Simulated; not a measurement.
# C₃H₆BFO: a spread of methods and bases

Aim: run C₃H₆BFO under a spread of inputs, and see what each costs and gives.

Method: the settings change from run to run; program: unnamed code, Gaussian basis.

### 1 The relaxed structure

An earlier PBE0-D4 in a triple-zeta def2 set relaxation fixed the geometry.

12 atoms, charge 0, spin multiplicity 1.

Atoms are counted from 1 here; the program's logs count them from 0.

Bond lengths: B1–C2 1.560 Å, B1–O3 1.646 Å, B1–H7 1.195 Å, B1–H8 1.198 Å, C2–O3 1.529 Å, C2–C4 1.462 Å, C2–H9 1.086 Å, O3–H10 0.963 Å, C4–C5 1.323 Å, C4–H11 1.084 Å, C5–F6 1.338 Å, C5–H12 1.083 Å. Angles: C2–B1–O3 56.9°, C2–B1–H7 119.0°, C2–B1–H8 118.6°, O3–B1–H7 109.4°, O3–B1–H8 111.0°, H7–B1–H8 121.1°, B1–C2–O3 64.4°, B1–C2–C4 123.9°, B1–C2–H9 120.1°, O3–C2–C4 110.1°, O3–C2–H9 109.5°, C4–C2–H9 114.2°, B1–O3–C2 58.7°, B1–O3–H10 109.8°, C2–O3–H10 108.4°, C2–C4–C5 124.5°, C2–C4–H11 118.2°, C5–C4–H11 117.1° and more.

### 2 BHLYP/aug-cc-pVDZ

Options: charge +1, multiplicity 2, a grid of angular degree 11.

Contents of in.yaml:

```yaml
crystal:
  periodic: [false, false, false]
  atoms:
    - {symbol: B, position_ang: [0.116727, -1.730461, 0.412626]}
    - {symbol: C, position_ang: [0.121113, -0.170753, 0.399332]}
    - {symbol: O, position_ang: [1.421971, -0.838283, -0.046322]}
    - {symbol: C, position_ang: [-0.428891, 0.635814, -0.688556]}
    - {symbol: C, position_ang: [-0.856270, 1.881123, -0.557255]}
    - {symbol: F, position_ang: [-0.767271, 2.551770, 0.597495]}
    - {symbol: H, position_ang: [-0.315371, -2.317260, -0.534612]}
    - {symbol: H, position_ang: [0.325510, -2.295671, 1.447754]}
    - {symbol: H, position_ang: [0.293824, 0.380728, 1.318718]}
    - {symbol: H, position_ang: [2.053960, -0.786410, 0.679048]}
    - {symbol: H, position_ang: [-0.558555, 0.168228, -1.657963]}
    - {symbol: H, position_ang: [-1.329747, 2.466074, -1.336263]}
basis:
  gaussian: {orbitals: aug-cc-pVDZ, final_grid: {core_spheres: 5, valence_spheres: 4, degree: 11}}
total_charge: 1
magnetization: {spin_polarized: true, initial_magnetization: 1}
hamiltonian: {xc: {name: BHLYP}}
```

The run is started by

```
$ dft run in.yaml --threads 4 --pin off --events-out ev --progress --plain --max-ram 10444MiB
```

What it wrote:

```text
Functional definition: BHLYP
  name "BHLYP"
  cite "Becke, J. Chem. Phys. 98, 1372 (1993) doi:10.1063/1.464304"
  cite "Becke, Phys. Rev. A 38, 3098 (1988) doi:10.1103/PhysRevA.38.3098"
  cite "Lee, Yang & Parr, Phys. Rev. B 37, 785 (1988) doi:10.1103/PhysRevB.37.785"
  parameter a = 0.5
  exchange = (1 - a)*b88_x + a*exact_x
  correlation = lyp_c
1802 factors; their error is unknown
mean field evaluation 1: about -8621.9929 eV, gradient 5.0e1 eV
mean field evaluation 2: about -8618.6535 eV, gradient 5.9e1 eV
mean field evaluation 4: about -8633.9210 eV, gradient 4.8e0 eV
mean field evaluation 8: about -8634.3054 eV, gradient 4.6e-1 eV
mean field evaluation 16: about -8634.3935 eV, gradient 3.0e-2 eV
mean field -8634.39351153 eV, -317.3081089466 hartree, gradient 3.2e-5 eV, S^2 0.763190; 0 other end points of the search recorded, 0 dependent functions left out
reference -8634.39367257 eV, -317.3081148646 hartree; 23, 22 occupied and 169, 170 virtual orbitals, 1802 factors
Total energy: -8634.39367257 eV, -317.3081148646 hartree
```

Wall time 3.4 s (4 threads of Arm Neoverse V2, shared host); peak memory 0.69 GiB.

⟨S²⟩ 0.763.

### 3 wB97/x2c-TZVPPall

Options: multiplicity 3, atoms shaken by 0.03 Å, a grid of angular degree 47, finite nuclei.

Contents of in.yaml:

```yaml
crystal:
  periodic: [false, false, false]
  atoms:
    - {symbol: B, position_ang: [0.147980, -1.665181, 0.400931]}
    - {symbol: C, position_ang: [0.062452, -0.186581, 0.384693]}
    - {symbol: O, position_ang: [1.422942, -0.843378, -0.102122]}
    - {symbol: C, position_ang: [-0.395764, 0.628390, -0.662359]}
    - {symbol: C, position_ang: [-0.918517, 1.855601, -0.586202]}
    - {symbol: F, position_ang: [-0.795860, 2.517958, 0.615764]}
    - {symbol: H, position_ang: [-0.299928, -2.353349, -0.532448]}
    - {symbol: H, position_ang: [0.322841, -2.282068, 1.506727]}
    - {symbol: H, position_ang: [0.321461, 0.349569, 1.343246]}
    - {symbol: H, position_ang: [2.099364, -0.721631, 0.713784]}
    - {symbol: H, position_ang: [-0.530986, 0.183907, -1.668712]}
    - {symbol: H, position_ang: [-1.262196, 2.436421, -1.327407]}
basis:
  gaussian: {orbitals: x2c-TZVPPall, final_grid: {core_spheres: 20, valence_spheres: 16, degree: 47}, nuclear_model: gaussian}
magnetization: {spin_polarized: true, initial_magnetization: 2}
hamiltonian: {xc: {name: wB97}}
```

Same command.

What it wrote, cut to the lines that bear on the results:

```text
Functional definition: wB97
  name "wB97"
  cite "Chai & Head-Gordon, J. Chem. Phys. 128, 084106 (2008) doi:10.1063/1.2834918"
  cite "Becke, J. Chem. Phys. 107, 8554 (1997) doi:10.1063/1.475007"
[...]
  # The coefficients of nought are those of the uniform gas.
[...]
      + integral(e_c_pw_opposite_spin*poly(b97_u_opposite, 1, cos1, cos2, cos3, cos4))
1371 factors; their error is unknown
438 factors; integrals over basis functions are off by at most 2.2e-5 eV
[...]
mean field -8649.92987149 eV, -317.8790596441 hartree, gradient 7.9e-5 eV, S^2 2.012967; 0 other end points of the search recorded, 0 dependent functions left out
reference -8649.92986143 eV, -317.8790592745 hartree; 24, 22 occupied and 246, 248 virtual orbitals, 1371 factors
Total energy: -8649.92986143 eV, -317.8790592745 hartree
Relativity: scalar
```

It took 9 s on 4 threads of Arm Neoverse V2, shared host; peak memory 0.68 GiB.

⟨S²⟩ 2.013.

### 4 PBEsol/ANO-RCC-VTZP

This run has atoms shaken by 0.03 Å, a point charge of -1.00 e beside it.

Contents of in.yaml:

```yaml
crystal:
  periodic: [false, false, false]
  atoms:
    - {symbol: B, position_ang: [0.122242, -1.711824, 0.443298]}
    - {symbol: C, position_ang: [0.153318, -0.161785, 0.360809]}
    - {symbol: O, position_ang: [1.439952, -0.823257, -0.068155]}
    - {symbol: C, position_ang: [-0.443799, 0.615256, -0.670076]}
    - {symbol: C, position_ang: [-0.866058, 1.879095, -0.568211]}
    - {symbol: F, position_ang: [-0.787980, 2.583647, 0.608979]}
    - {symbol: H, position_ang: [-0.312925, -2.321588, -0.519960]}
    - {symbol: H, position_ang: [0.333779, -2.277504, 1.415374]}
    - {symbol: H, position_ang: [0.298703, 0.379243, 1.276694]}
    - {symbol: H, position_ang: [2.002251, -0.748754, 0.668531]}
    - {symbol: H, position_ang: [-0.569849, 0.190256, -1.610919]}
    - {symbol: H, position_ang: [-1.315154, 2.497059, -1.289634]}
basis:
  gaussian: {orbitals: ANO-RCC-VTZP, point_charges: [{charge: -1.00, position_ang: [6.138, 0.651, -0.960]}]}
hamiltonian: {xc: {name: PBEsol}}
output: {forces: true}
```

Launched as before.

What it wrote, cut to the lines that bear on the results:

```text
Functional definition: PBEsol
  name "PBEsol"
  cite "Perdew et al., Phys. Rev. Lett. 100, 136406 (2008) doi:10.1103/PhysRevLett.100.136406"
  cite "Perdew, Burke & Ernzerhof, Phys. Rev. Lett. 77, 3865 (1996) doi:10.1103/PhysRevLett.77.3865"
  parent pbesol
[...]
1680 factors; their error is unknown
[...]
mean field -8614.12424646 eV, -316.5632271942 hartree, gradient 4.3e-5 eV, S^2 0.000000; 0 other end points of the search recorded, 0 dependent functions left out
[...]
reference -8614.12431852 eV, -316.5632298423 hartree; 23, 23 occupied and 241, 241 virtual orbitals, 1680 factors
Total energy: -8614.12431852 eV, -316.5632298423 hartree
Relativity: scalar
Atom 0 at     0.122242    -1.711824     0.443298 Å, force    -0.180651     0.184751    -2.015219 eV/Å
Atom 1 at     0.153318    -0.161785     0.360809 Å, force    -0.230996    -0.507872     0.784207 eV/Å
Atom 2 at     1.439952    -0.823257    -0.068155 Å, force    -1.768802    -0.458029    -1.824461 eV/Å
Atom 3 at    -0.443799     0.615256    -0.670076 Å, force    -0.179992     1.846359     0.547225 eV/Å
Atom 4 at    -0.866058     1.879095    -0.568211 Å, force     0.673800    -0.512663     1.936876 eV/Å
Atom 5 at    -0.787980     2.583647     0.608979 Å, force     0.080963    -0.437154    -0.389326 eV/Å
Atom 6 at    -0.312925    -2.321588    -0.519960 Å, force     0.052588     0.152144     0.206184 eV/Å
Atom 7 at     0.333779    -2.277504     1.415374 Å, force     0.290130    -0.614996     1.453869 eV/Å
Atom 8 at     0.298703     0.379243     1.276694 Å, force     0.268401     0.462877     0.659804 eV/Å
Atom 9 at     2.002251    -0.748754     0.668531 Å, force     1.963228     0.237225     1.830952 eV/Å
Atom 10 at    -0.569849     0.190256    -1.610919 Å, force    -0.223855    -0.948266    -1.930628 eV/Å
Atom 11 at    -1.315154     2.497059    -1.289634 Å, force    -0.683425     0.615000    -1.314474 eV/Å
Dipole moment:     0.443234     0.245260    -0.050799 e Å
```

Wall time 6 s (4 threads of Arm Neoverse V2, shared host).

Largest force 2.695 eV/Å, dipole 2.45 D.

### 5 r2SCANh/6-31++G**

This run has charge +1, multiplicity 2, atoms shaken by 0.15 Å, D3(BJ) with three-body dispersion, relativity set to scalar.

Contents of in.yaml:

```yaml
crystal:
  periodic: [false, false, false]
  atoms:
    - {symbol: B, position_ang: [0.130411, -1.930083, 0.158919]}
    - {symbol: C, position_ang: [0.332016, -0.267761, 0.422515]}
    - {symbol: O, position_ang: [1.540812, -0.729010, -0.029594]}
    - {symbol: C, position_ang: [-0.567656, 0.872050, -1.021409]}
    - {symbol: C, position_ang: [-0.650314, 2.046639, -0.664097]}
    - {symbol: F, position_ang: [-0.498437, 2.727050, 0.560825]}
    - {symbol: H, position_ang: [-0.195231, -2.135943, -0.567638]}
    - {symbol: H, position_ang: [0.296710, -2.270257, 1.345131]}
    - {symbol: H, position_ang: [0.041018, 0.309346, 1.076636]}
    - {symbol: H, position_ang: [2.007893, -0.940570, 0.782302]}
    - {symbol: H, position_ang: [-0.578292, 0.358356, -1.790025]}
    - {symbol: H, position_ang: [-1.591547, 2.432498, -1.538933]}
basis:
  gaussian: {orbitals: "6-31++G**"}
total_charge: 1
magnetization: {spin_polarized: true, initial_magnetization: 1}
hamiltonian: {xc: {name: r2SCANh}, dispersion: d3bjatm, pseudopotentials: {relativity: scalar}}
```

Launched as before.

What it wrote, cut to the lines that bear on the results:

```text
Functional definition: r2SCANh
  name "r2SCANh"
  cite "Bursch, Neugebauer, Ehlert & Grimme, J. Chem. Phys. 156, 134105 (2022) doi:10.1063/5.0086040"
  cite "Furness, Kaplan, Ning, Perdew & Sun, J. Phys. Chem. Lett. 11, 8208 (2020) doi:10.1021/acs.jpclett.0c02405"
  cite "Furness, Kaplan, Ning, Perdew & Sun, J. Phys. Chem. Lett. 11, 9248 (2020) doi:10.1021/acs.jpclett.0c03077"
  parent r2scan
[...]
1431 factors; their error is unknown
[...]
mean field -8629.06378249 eV, -317.1122450169 hartree, gradient 3.5e-5 eV, S^2 0.761309; 2 other end points of the search recorded, 0 dependent functions left out
reference -8629.06382264 eV, -317.1122464924 hartree; 23, 22 occupied and 127, 128 virtual orbitals, 1431 factors
Total energy: -8629.13058594 eV, -317.1146999985 hartree
Relativity: scalar
```

Run time: 6.5 s. Hardware: 4 threads of Arm Neoverse V2, shared host.

⟨S²⟩ 0.761.

### 6 PBE-QIDH/pcseg-2

Options: density fitting with def2-universal-jkfit, a grid of angular degree 11, a point charge of 2.00 e beside it.

Contents of in.yaml:

```yaml
crystal:
  periodic: [false, false, false]
  atoms:
    - {symbol: B, position_ang: [0.116727, -1.730461, 0.412626]}
    - {symbol: C, position_ang: [0.121113, -0.170753, 0.399332]}
    - {symbol: O, position_ang: [1.421971, -0.838283, -0.046322]}
    - {symbol: C, position_ang: [-0.428891, 0.635814, -0.688556]}
    - {symbol: C, position_ang: [-0.856270, 1.881123, -0.557255]}
    - {symbol: F, position_ang: [-0.767271, 2.551770, 0.597495]}
    - {symbol: H, position_ang: [-0.315371, -2.317260, -0.534612]}
    - {symbol: H, position_ang: [0.325510, -2.295671, 1.447754]}
    - {symbol: H, position_ang: [0.293824, 0.380728, 1.318718]}
    - {symbol: H, position_ang: [2.053960, -0.786410, 0.679048]}
    - {symbol: H, position_ang: [-0.558555, 0.168228, -1.657963]}
    - {symbol: H, position_ang: [-1.329747, 2.466074, -1.336263]}
basis:
  gaussian: {orbitals: pcseg-2, fitting: {mean_field: def2-universal-jkfit}, final_grid: {core_spheres: 5, valence_spheres: 4, degree: 11}, point_charges: [{charge: 2.00, position_ang: [5.857, 0.458, -0.182]}]}
hamiltonian: {xc: {name: PBE-QIDH}}
```

The command is unchanged.

What it wrote, cut to the lines that bear on the results:

```text
Functional definition: PBE-QIDH
  name "PBE-QIDH"
  cite "Brémond, Sancho-García, Pérez-Jiménez & Adamo, J. Chem. Phys. 141, 031101 (2014) doi:10.1063/1.4890314"
  cite "Perdew, Burke & Ernzerhof, Phys. Rev. Lett. 77, 3865 (1996) doi:10.1103/PhysRevLett.77.3865"
[...]
562 factors; integrals over basis functions are off by at most 1.1e0 eV
[...]
mean field -8628.34451825 eV, -317.0858125437 hartree, gradient 3.9e-6 eV, S^2 0.000000; 0 other end points of the search recorded, 0 dependent functions left out
6 core orbitals not correlated: weight in the atoms' cores, before any rotation towards them, 1.000 or more for the frozen orbitals, at most 0.000 for the correlated occupied ones
reference -8628.34453621 eV, -317.0858132038 hartree; 17, 17 occupied and 241, 241 virtual orbitals, 562 factors
second order -32.59791158 eV of doubles, -0.00000000 eV of singles
Total energy: -8639.21050674 eV, -317.4851302554 hartree
```

Wall time 2 s (4 threads of Arm Neoverse V2, shared host).

[end of part 1 of 2]
